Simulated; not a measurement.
# GaCF (singlet): PBE, r2SCAN, PBE0, B3LYP, wB97M-V, B2PLYP, RPA-PBE over vertical spin and charge gaps, cc-pVTZ

Aim: run GaCF (singlet) with these functionals over vertical spin and charge gaps, and hold them against the top wave-function level at the same points.

Computed with an electronic-structure code, Gaussian basis. Level: cc-pVTZ, all electrons in the functionals, frozen cores in the correlation of double hybrids and RPA.

Plan: PBE, r2SCAN, PBE0, B3LYP, wB97M-V, B2PLYP, RPA-PBE, at charge 0, singlet; charge 0, triplet; charge 1, doublet.

7 further runs of the same task are left out: 3 for a known fault of the program, 4 set aside as unsound or not needed. Runs told in other sessions of the task aren't counted.

### Step 1. What is computed

The geometry is a PBE0/def2-TZVP stationary point (not a proven minimum). No spin-orbit coupling is included. The filled d shell of Ga may be among the frozen orbitals whatever the setting's name suggests.

3 atoms, charge 0, spin multiplicity 1.

Atoms are counted from 1 here; the program's logs count them from 0.

Bond lengths: C1–Ga2 1.921 Å, Ga2–F3 1.736 Å. Angles: C1–Ga2–F3 180.0°.

As a file:

```
C     0.0000    0.0000    1.8596
Ga    0.0000    0.0000   -0.0616
F     0.0000    0.0000   -1.7980
```

No dispersion term is added; wB97M-V holds VV10 nonlocal correlation. B3LYP takes the VWN-RPA correlation.

The geometry shown and the zero of energy belong to the point charge 0, singlet. The yardstick, UCCSD(T), and other wave-function levels (R restricted, U unrestricted, valence and pair active spaces) come from earlier runs.

### Step 2. PBE, charge 0, singlet

Input file in.yaml:

```yaml
crystal:
  periodic: [false, false, false]
  atoms:
    - {symbol: C, position_ang: [0.000000, 0.000000, 1.859600]}
    - {symbol: Ga, position_ang: [0.000000, 0.000000, -0.061600]}
    - {symbol: F, position_ang: [0.000000, 0.000000, -1.798000]}
basis:
  gaussian: {orbitals: cc-pVTZ}
magnetization: {spin_polarized: true, initial_magnetization: 0}
hamiltonian: {xc: {name: PBE}}
output: {orbitals: {seedname: orbitals}}
```

On the command line:

```console
$ dft run in.yaml --threads 1 --pin off --events-out ev --progress --plain --max-ram 4096MiB --backend cpu
```

The program printed:

```text
Functional definition: PBE
  name "PBE"
  cite "Perdew, Burke & Ernzerhof, Phys. Rev. Lett. 77, 3865 (1996) doi:10.1103/PhysRevLett.77.3865"
  parent pbe
  parameter kappa = 0.804
  parameter beta = 0.06672455060314922
  exchange = pbe_x(kappa = kappa, mu = beta*pi^2/3)
  correlation = pbe_c(beta = beta)
673 factors; their error is unknown
mean field evaluation 1: about -56108.4750 eV, gradient 4.4e1 eV
mean field evaluation 2: about -56060.7168 eV, gradient 9.3e1 eV
mean field evaluation 4: about -56110.7001 eV, gradient 3.1e1 eV
mean field evaluation 8: about -56116.7939 eV, gradient 3.9e0 eV
mean field evaluation 16: about -56117.5620 eV, gradient 3.6e0 eV
mean field evaluation 32: about -56117.0775 eV, gradient 3.9e0 eV
mean field evaluation 64: about -56115.4945 eV, gradient 7.4e-4 eV
mean field evaluation 96: about -56116.6297 eV, gradient 5.8e0 eV
mean field evaluation 128: about -56117.5045 eV, gradient 6.7e0 eV
mean field -56117.91242002 eV, -2062.2952433487 hartree, gradient 2.2e-5 eV, S^2 1.004647; 11 other end points of the search recorded, 0 dependent functions left out
reference -56117.91245742 eV, -2062.2952447230 hartree; 23, 23 occupied and 80, 80 virtual orbitals, 673 factors
Total energy: -56117.91245742 eV, -2062.2952447230 hartree
```

Run time: 16 s. Hardware: 1 thread of AMD EPYC 7R13, shared host.

From the report: ⟨S²⟩ of the determinant 1.005 (pure singlet: 0.00). The determinant of PBE (⟨S²⟩ 1.00) is far from a pure spin state, so its energy mixes those of several spin states; that is harmless only where they are near-degenerate.

### Step 3. PBE, charge 0, triplet

Changes to in.yaml since step 2:

```diff
@@ -8,3 +8,3 @@
   gaussian: {orbitals: cc-pVTZ}
-magnetization: {spin_polarized: true, initial_magnetization: 0}
+magnetization: {spin_polarized: true, initial_magnetization: 2}
 hamiltonian: {xc: {name: PBE}}
```

On the command line:

```console
$ dft run in.yaml --threads 2 --pin off --events-out ev --progress --plain --max-ram 24576MiB --backend cuda --devices 0, --max-vram 18GiB
```

The program printed:

```text
Functional definition: PBE
  name "PBE"
  cite "Perdew, Burke & Ernzerhof, Phys. Rev. Lett. 77, 3865 (1996) doi:10.1103/PhysRevLett.77.3865"
  parent pbe
  parameter kappa = 0.804
  parameter beta = 0.06672455060314922
  exchange = pbe_x(kappa = kappa, mu = beta*pi^2/3)
  correlation = pbe_c(beta = beta)
673 factors; their error is unknown
mean field evaluation 1: about -56110.1700 eV, gradient 4.4e1 eV
mean field evaluation 2: about -56051.2338 eV, gradient 9.5e1 eV
mean field evaluation 4: about -56113.4689 eV, gradient 2.8e1 eV
mean field evaluation 8: about -56118.2328 eV, gradient 5.3e-2 eV
mean field evaluation 16: about -56118.2150 eV, gradient 4.9e-5 eV
mean field -56118.21502635 eV, -2062.3063639260 hartree, gradient 4.9e-5 eV, S^2 2.004763; 0 other end points of the search recorded, 0 dependent functions left out
reference -56118.21506509 eV, -2062.3063653498 hartree; 24, 22 occupied and 79, 81 virtual orbitals, 673 factors
Total energy: -56118.21506509 eV, -2062.3063653498 hartree
```

It took 3.8 s on 1 × H100 (card shared with other runs) with 2 threads of AMD EPYC 7R13, shared host; peak host memory 0.75 GiB.

From the report: ⟨S²⟩ of the determinant 2.005 (pure triplet: 2.00).

From charge 0, singlet: -0.303 eV.

### Step 4. PBE, charge 1, doublet

Changes to in.yaml since step 3:

```diff
@@ -8,3 +8,4 @@
   gaussian: {orbitals: cc-pVTZ}
-magnetization: {spin_polarized: true, initial_magnetization: 2}
+total_charge: 1
+magnetization: {spin_polarized: true, initial_magnetization: 1}
 hamiltonian: {xc: {name: PBE}}
```

Same command.

The program printed, cut to the lines that bear on the results:

```text
Functional definition: PBE
  name "PBE"
  cite "Perdew, Burke & Ernzerhof, Phys. Rev. Lett. 77, 3865 (1996) doi:10.1103/PhysRevLett.77.3865"
  parent pbe
[...]
673 factors; their error is unknown
[...]
mean field -56108.51797136 eV, -2061.9500037280 hartree, gradient 2.7e-5 eV, S^2 1.087434; 13 other end points of the search recorded, 0 dependent functions left out
reference -56108.51800886 eV, -2061.9500051063 hartree; 23, 22 occupied and 80, 81 virtual orbitals, 673 factors
Total energy: -56108.51800886 eV, -2061.9500051063 hartree
```

Run time: 12 s. Hardware: 1 × H100 (card shared with other runs) with 2 threads of AMD EPYC 7R13, shared host; peak host memory 0.77 GiB.

From the report: ⟨S²⟩ of the determinant 1.087 (pure doublet: 0.75).

From charge 0, singlet: +9.394 eV.

### Step 5. r2SCAN, charge 0, singlet

Changes to in.yaml since step 4:

```diff
@@ -8,5 +8,3 @@
   gaussian: {orbitals: cc-pVTZ}
-total_charge: 1
-magnetization: {spin_polarized: true, initial_magnetization: 1}
-hamiltonian: {xc: {name: PBE}}
-output: {orbitals: {seedname: orbitals}}
+magnetization: {spin_polarized: true, initial_magnetization: 0}
+hamiltonian: {xc: {name: r2SCAN}}
```

On the command line:

```console
$ dft run in.yaml --threads 1 --pin off --events-out ev --progress --plain --max-ram 4096MiB --backend cpu
```

The program printed, cut to the lines that bear on the results:

```text
Functional definition: r2SCAN
  name "r2SCAN"
  cite "Furness, Kaplan, Ning, Perdew & Sun, J. Phys. Chem. Lett. 11, 8208 (2020) doi:10.1021/acs.jpclett.0c02405"
  cite "Furness, Kaplan, Ning, Perdew & Sun, J. Phys. Chem. Lett. 11, 9248 (2020) doi:10.1021/acs.jpclett.0c03077"
  parent r2scan
[...]
673 factors; their error is unknown
[...]
mean field -56127.76079610 eV, -2062.6571644939 hartree, gradient 5.9e-5 eV, S^2 1.009798; 4 other end points of the search recorded, 0 dependent functions left out
reference -56127.76081117 eV, -2062.6571650478 hartree; 23, 23 occupied and 80, 80 virtual orbitals, 673 factors
Total energy: -56127.76081117 eV, -2062.6571650478 hartree
```

Wall time 17 s (1 thread of AMD EPYC 7R13, shared host).

From the report: ⟨S²⟩ of the determinant 1.010 (pure singlet: 0.00). The determinant of r2SCAN (⟨S²⟩ 1.01) is far from a pure spin state, so its energy mixes those of several spin states; that is harmless only where they are near-degenerate.

### Step 6. r2SCAN, charge 0, triplet

Changes to in.yaml since step 5:

```diff
@@ -8,3 +8,4 @@
   gaussian: {orbitals: cc-pVTZ}
-magnetization: {spin_polarized: true, initial_magnetization: 0}
+magnetization: {spin_polarized: true, initial_magnetization: 2}
 hamiltonian: {xc: {name: r2SCAN}}
+output: {forces: true}
```

On the command line:

```console
$ dft run in.yaml --threads 2 --pin off --events-out ev --progress --plain --max-ram 24576MiB --backend cuda --devices 0, --max-vram 18GiB
```

The program printed, cut to the lines that bear on the results:

```text
Functional definition: r2SCAN
  name "r2SCAN"
  cite "Furness, Kaplan, Ning, Perdew & Sun, J. Phys. Chem. Lett. 11, 8208 (2020) doi:10.1021/acs.jpclett.0c02405"
  cite "Furness, Kaplan, Ning, Perdew & Sun, J. Phys. Chem. Lett. 11, 9248 (2020) doi:10.1021/acs.jpclett.0c03077"
  parent r2scan
[...]
673 factors; their error is unknown
[...]
mean field -56128.01193828 eV, -2062.6663937988 hartree, gradient 3.8e-5 eV, S^2 2.007832; 0 other end points of the search recorded, 0 dependent functions left out
[...]
reference -56128.01195357 eV, -2062.6663943607 hartree; 24, 22 occupied and 79, 81 virtual orbitals, 673 factors
Total energy: -56128.01195357 eV, -2062.6663943607 hartree
Atom 0 at     0.000000     0.000000     1.859600 Å, force     0.000000    -0.000000     0.213737 eV/Å
Atom 1 at     0.000000     0.000000    -0.061600 Å, force    -0.000000     0.000000    -0.066273 eV/Å
Atom 2 at     0.000000     0.000000    -1.798000 Å, force     0.000000    -0.000000    -0.147464 eV/Å
Dipole moment:     0.000000    -0.000000    -0.222401 e Å
```

Wall time 5.5 s (1 × H100 (card shared with other runs) with 2 threads of AMD EPYC 7R13, shared host); peak host memory 0.77 GiB.

From the report: ⟨S²⟩ of the determinant 2.008 (pure triplet: 2.00).

From charge 0, singlet: -0.251 eV.

### Step 7. r2SCAN, charge 1, doublet

Changes to in.yaml since step 6:

```diff
@@ -8,4 +8,4 @@
   gaussian: {orbitals: cc-pVTZ}
-magnetization: {spin_polarized: true, initial_magnetization: 2}
+total_charge: 1
+magnetization: {spin_polarized: true, initial_magnetization: 1}
 hamiltonian: {xc: {name: r2SCAN}}
-output: {forces: true}
```

The command is unchanged.

The program printed, cut to the lines that bear on the results:

```text
Functional definition: r2SCAN
  name "r2SCAN"
  cite "Furness, Kaplan, Ning, Perdew & Sun, J. Phys. Chem. Lett. 11, 8208 (2020) doi:10.1021/acs.jpclett.0c02405"
  cite "Furness, Kaplan, Ning, Perdew & Sun, J. Phys. Chem. Lett. 11, 9248 (2020) doi:10.1021/acs.jpclett.0c03077"
  parent r2scan
[...]
673 factors; their error is unknown
[...]
mean field -56118.36022594 eV, -2062.3116999126 hartree, gradient 1.5e-5 eV, S^2 1.305423; 7 other end points of the search recorded, 0 dependent functions left out
reference -56118.36024130 eV, -2062.3117004771 hartree; 23, 22 occupied and 80, 81 virtual orbitals, 673 factors
Total energy: -56118.36024130 eV, -2062.3117004771 hartree
```

Run time: 14 s. Hardware: 1 × H100 (card shared with other runs) with 2 threads of AMD EPYC 7R13, shared host; peak host memory 0.77 GiB.

From the report: ⟨S²⟩ of the determinant 1.305 (pure doublet: 0.75). The determinant of r2SCAN (⟨S²⟩ 1.31) is far from a pure spin state, so its energy mixes those of several spin states; that is harmless only where they are near-degenerate.

From charge 0, singlet: +9.401 eV.

### Step 8. PBE0, charge 0, singlet

Changes to in.yaml since step 7:

```diff
@@ -8,4 +8,4 @@
   gaussian: {orbitals: cc-pVTZ}
-total_charge: 1
-magnetization: {spin_polarized: true, initial_magnetization: 1}
-hamiltonian: {xc: {name: r2SCAN}}
+magnetization: {spin_polarized: true, initial_magnetization: 0}
+hamiltonian: {xc: {name: PBE0}}
+output: {orbitals: {seedname: orbitals}}
```

On the command line:

```console
$ dft run in.yaml --threads 1 --pin off --events-out ev --progress --plain --max-ram 4096MiB --backend cpu
```

The program printed, cut to the lines that bear on the results:

```text
Functional definition: PBE0
  name "PBE0"
  cite "Adamo & Barone, J. Chem. Phys. 110, 6158 (1999) doi:10.1063/1.478522"
  cite "Perdew, Burke & Ernzerhof, Phys. Rev. Lett. 77, 3865 (1996) doi:10.1103/PhysRevLett.77.3865"
  parent pbe
[...]
719 factors; their error is unknown
[...]
mean field -56118.78227570 eV, -2062.3272099552 hartree, gradient 1.6e-5 eV, S^2 1.006113; 6 other end points of the search recorded, 0 dependent functions left out
reference -56118.78230407 eV, -2062.3272109977 hartree; 23, 23 occupied and 80, 80 virtual orbitals, 719 factors
Total energy: -56118.78230407 eV, -2062.3272109977 hartree
```

It took 17 s on 1 thread of AMD EPYC 7R13, shared host; peak memory 0.29 GiB.

From the report: ⟨S²⟩ of the determinant 1.006 (pure singlet: 0.00). The determinant of PBE0 (⟨S²⟩ 1.01) is far from a pure spin state, so its energy mixes those of several spin states; that is harmless only where they are near-degenerate.

### Step 9. PBE0, charge 0, triplet

Changes to in.yaml since step 8:

```diff
@@ -8,4 +8,4 @@
   gaussian: {orbitals: cc-pVTZ}
-magnetization: {spin_polarized: true, initial_magnetization: 0}
+magnetization: {spin_polarized: true, initial_magnetization: 2}
 hamiltonian: {xc: {name: PBE0}}
-output: {orbitals: {seedname: orbitals}}
+output: {forces: true, orbitals: {seedname: orbitals}}
```

On the command line:

```console
$ dft run in.yaml --threads 2 --pin off --events-out ev --progress --plain --max-ram 24576MiB --backend cuda --devices 0, --max-vram 18GiB
```

The program printed, cut to the lines that bear on the results:

```text
Functional definition: PBE0
  name "PBE0"
  cite "Adamo & Barone, J. Chem. Phys. 110, 6158 (1999) doi:10.1063/1.478522"
  cite "Perdew, Burke & Ernzerhof, Phys. Rev. Lett. 77, 3865 (1996) doi:10.1103/PhysRevLett.77.3865"
  parent pbe
[...]
719 factors; their error is unknown
[...]
mean field -56119.10721145 eV, -2062.3391511237 hartree, gradient 3.3e-5 eV, S^2 2.005667; 0 other end points of the search recorded, 0 dependent functions left out
[...]
reference -56119.10724065 eV, -2062.3391521966 hartree; 24, 22 occupied and 79, 81 virtual orbitals, 719 factors
Total energy: -56119.10724065 eV, -2062.3391521966 hartree
Atom 0 at     0.000000     0.000000     1.859600 Å, force    -0.000000    -0.000000     0.245049 eV/Å
Atom 1 at     0.000000     0.000000    -0.061600 Å, force     0.000000     0.000000    -0.115986 eV/Å
Atom 2 at     0.000000     0.000000    -1.798000 Å, force    -0.000000    -0.000000    -0.129063 eV/Å
Dipole moment:     0.000000    -0.000000    -0.235187 e Å
```

It took 4.9 s on 1 × H100 (card shared with other runs) with 2 threads of AMD EPYC 7R13, shared host; peak host memory 0.77 GiB.

From the report: ⟨S²⟩ of the determinant 2.006 (pure triplet: 2.00).

From charge 0, singlet: -0.325 eV.

The fields below are evaluated on a grid from the run's orbitals.

Frontier orbitals at PBE0/cc-pVTZ (alpha spin), with the share of their density that lies nearest to each atom:

```csv
orbital,energy (eV),lies on
HOMO,-7.29,C1 82 %; Ga2 17 %
LUMO,-2.17,Ga2 43 %; C1 39 %; F3 18 %
```

ELF in a plane through or near 3 of the atoms.

Ten even steps from ' ' (0.00) to '@' (0.91):
```
                                                        
                                                        
                          ..::....      ....            
                        ..--==--::....::----::..        
              ......    ..--====--::::--====--::        
            ::----::......::==++====++**####**==::      
          ::==****++--......::--++++##%%@@@@%%**==..    
        ..--##%%%%%%==....::::::==##%%@@@@@@@@%%++::    
        ..==%%@@%%%%**..==****::==##++==**@@@@%%##--    
        ..++@@%%::++**::++++**==--%%::##..@@@@@@##==    
        ..++@@%%..++**::**==**==--%%::%%..%%@@@@##==    
        ..==%%@@@@%%**..==##**::==##++::++@@@@%%##--    
        ..--##%%%%%%==....--::::==##%%%%@@@@@@%%++::    
          ::==****++--......::--++++##%%@@@@%%**==..    
            ::----::......::==++====++**####**==::      
              ......    ..--++==--::::--====--::        
                        ..--==--::....::----::..        
                          ..::....    ......            
                                                        
                                                        
```
The map spans 8.9 Å across and 5.2 Å up, centred on the molecule. Atoms in the plane (x, y in Å): C1 (1.9, 0.0), Ga2 (-0.1, 0.0), F3 (-1.8, 0.0).

log10 of the density (e/Å³) in the same plane.

Ten even steps from ' ' (-4.0) to '@' (2.0):
```
                    ..........................          
              ........::::::::::::::::::::::....        
            ..::::::::::------------------::::::....    
        ....::--------------====--------------::::..    
        ..::------------====================----::..    
      ..::--================++++====++++++====----::..  
      ::----++++++++++++++++++++++++++++++++====--::..  
    ..::--==++********++********************++==----....
    ..::--++**##%%##****##%%%%##******####**++====--::..
    ..--==++##%%%%%%**##%%@@@@##****##%%##**++====--::..
    ..--==++##%%%%%%**##%%@@@@##****##@@##**++====--::..
    ..::--++**##%%##****##%%%%##******####**++====--::..
    ..::--==++********++**##****************++==----....
    ..::--==++++++++++++++++++++++++++++++++====--::..  
      ..::--================++++====++++++====----::..  
        ..::------------==================----::::..    
        ....::--------------====--------------::::..    
            ..::::::::::------------------::::::....    
                ......::::::::::::::::::::::....        
                    ........................            
```
The map spans 8.9 Å across and 5.2 Å up, centred on the molecule. Atoms in the plane (x, y in Å): C1 (1.9, 0.0), Ga2 (-0.1, 0.0), F3 (-1.8, 0.0).

On the surface of density 0.002 e/bohr³ the electrostatic potential runs from -1.10 V near C1 to 2.57 V near Ga2.

The spin density lies nearest to C1 83 %; Ga2 16 %.

### Step 10. PBE0, charge 1, doublet

Changes to in.yaml since step 9:

```diff
@@ -8,4 +8,5 @@
   gaussian: {orbitals: cc-pVTZ}
-magnetization: {spin_polarized: true, initial_magnetization: 2}
+total_charge: 1
+magnetization: {spin_polarized: true, initial_magnetization: 1}
 hamiltonian: {xc: {name: PBE0}}
-output: {forces: true, orbitals: {seedname: orbitals}}
+output: {orbitals: {seedname: orbitals}}
```

The command is unchanged.

The program printed:

```text
Functional definition: PBE0
  name "PBE0"
  cite "Adamo & Barone, J. Chem. Phys. 110, 6158 (1999) doi:10.1063/1.478522"
  cite "Perdew, Burke & Ernzerhof, Phys. Rev. Lett. 77, 3865 (1996) doi:10.1103/PhysRevLett.77.3865"
  parent pbe
  parameter a = 0.25
  parameter kappa = 0.804
  parameter beta = 0.06672455060314922
  exchange = (1 - a)*pbe_x(kappa = kappa, mu = beta*pi^2/3) + a*exact_x
  correlation = pbe_c(beta = beta)
719 factors; their error is unknown
mean field evaluation 1: about -56097.1812 eV, gradient 6.5e1 eV
mean field evaluation 2: about -55841.8413 eV, gradient 1.8e2 eV
mean field evaluation 4: about -56105.7522 eV, gradient 2.5e1 eV
mean field evaluation 8: about -56109.2109 eV, gradient 9.0e-2 eV
mean field evaluation 16: about -56109.4073 eV, gradient 3.0e-5 eV
mean field evaluation 32: about -56109.2110 eV, gradient 2.2e-3 eV
mean field -56109.50515227 eV, -2061.9862819574 hartree, gradient 5.7e-5 eV, S^2 1.169378; 5 other end points of the search recorded, 0 dependent functions left out
reference -56109.50518030 eV, -2061.9862829873 hartree; 23, 22 occupied and 80, 81 virtual orbitals, 719 factors
Total energy: -56109.50518030 eV, -2061.9862829873 hartree
```

Run time: 8.5 s. Hardware: 1 × H100 (card shared with other runs) with 2 threads of AMD EPYC 7R13, shared host; peak host memory 0.77 GiB.

From the report: ⟨S²⟩ of the determinant 1.169 (pure doublet: 0.75).

From charge 0, singlet: +9.277 eV.

### Step 11. B3LYP, charge 0, singlet

Changes to in.yaml since step 10:

```diff
@@ -8,5 +8,3 @@
   gaussian: {orbitals: cc-pVTZ}
-total_charge: 1
-magnetization: {spin_polarized: true, initial_magnetization: 1}
-hamiltonian: {xc: {name: PBE0}}
-output: {orbitals: {seedname: orbitals}}
+magnetization: {spin_polarized: true, initial_magnetization: 0}
+hamiltonian: {xc: {name: B3LYP}}
```

On the command line:

```console
$ dft run in.yaml --threads 1 --pin off --events-out ev --progress --plain --max-ram 4096MiB --backend cpu
```

The program printed, cut to the lines that bear on the results:

```text
Functional definition: B3LYP
  name "B3LYP"
  cite "Stephens, Devlin, Chabalowski & Frisch, J. Phys. Chem. 98, 11623 (1994) doi:10.1021/j100096a001"
  cite "Becke, Phys. Rev. A 38, 3098 (1988) doi:10.1103/PhysRevA.38.3098"
  cite "Lee, Yang & Parr, Phys. Rev. B 37, 785 (1988) doi:10.1103/PhysRevB.37.785"
  cite "Vosko, Wilk & Nusair, Can. J. Phys. 58, 1200 (1980) doi:10.1139/p80-159"
[...]
702 factors; their error is unknown
[...]
mean field -56131.03848753 eV, -2062.7776174324 hartree, gradient 1.3e-5 eV, S^2 1.004445; 5 other end points of the search recorded, 0 dependent functions left out
reference -56131.03869551 eV, -2062.7776250755 hartree; 23, 23 occupied and 80, 80 virtual orbitals, 702 factors
Total energy: -56131.03869551 eV, -2062.7776250755 hartree
```

Wall time 17 s (1 thread of AMD EPYC 7R13, shared host); peak memory 0.28 GiB.

From the report: ⟨S²⟩ of the determinant 1.004 (pure singlet: 0.00). The determinant of B3LYP (⟨S²⟩ 1.00) is far from a pure spin state, so its energy mixes those of several spin states; that is harmless only where they are near-degenerate.

(Part 1 of 2 ends here.)
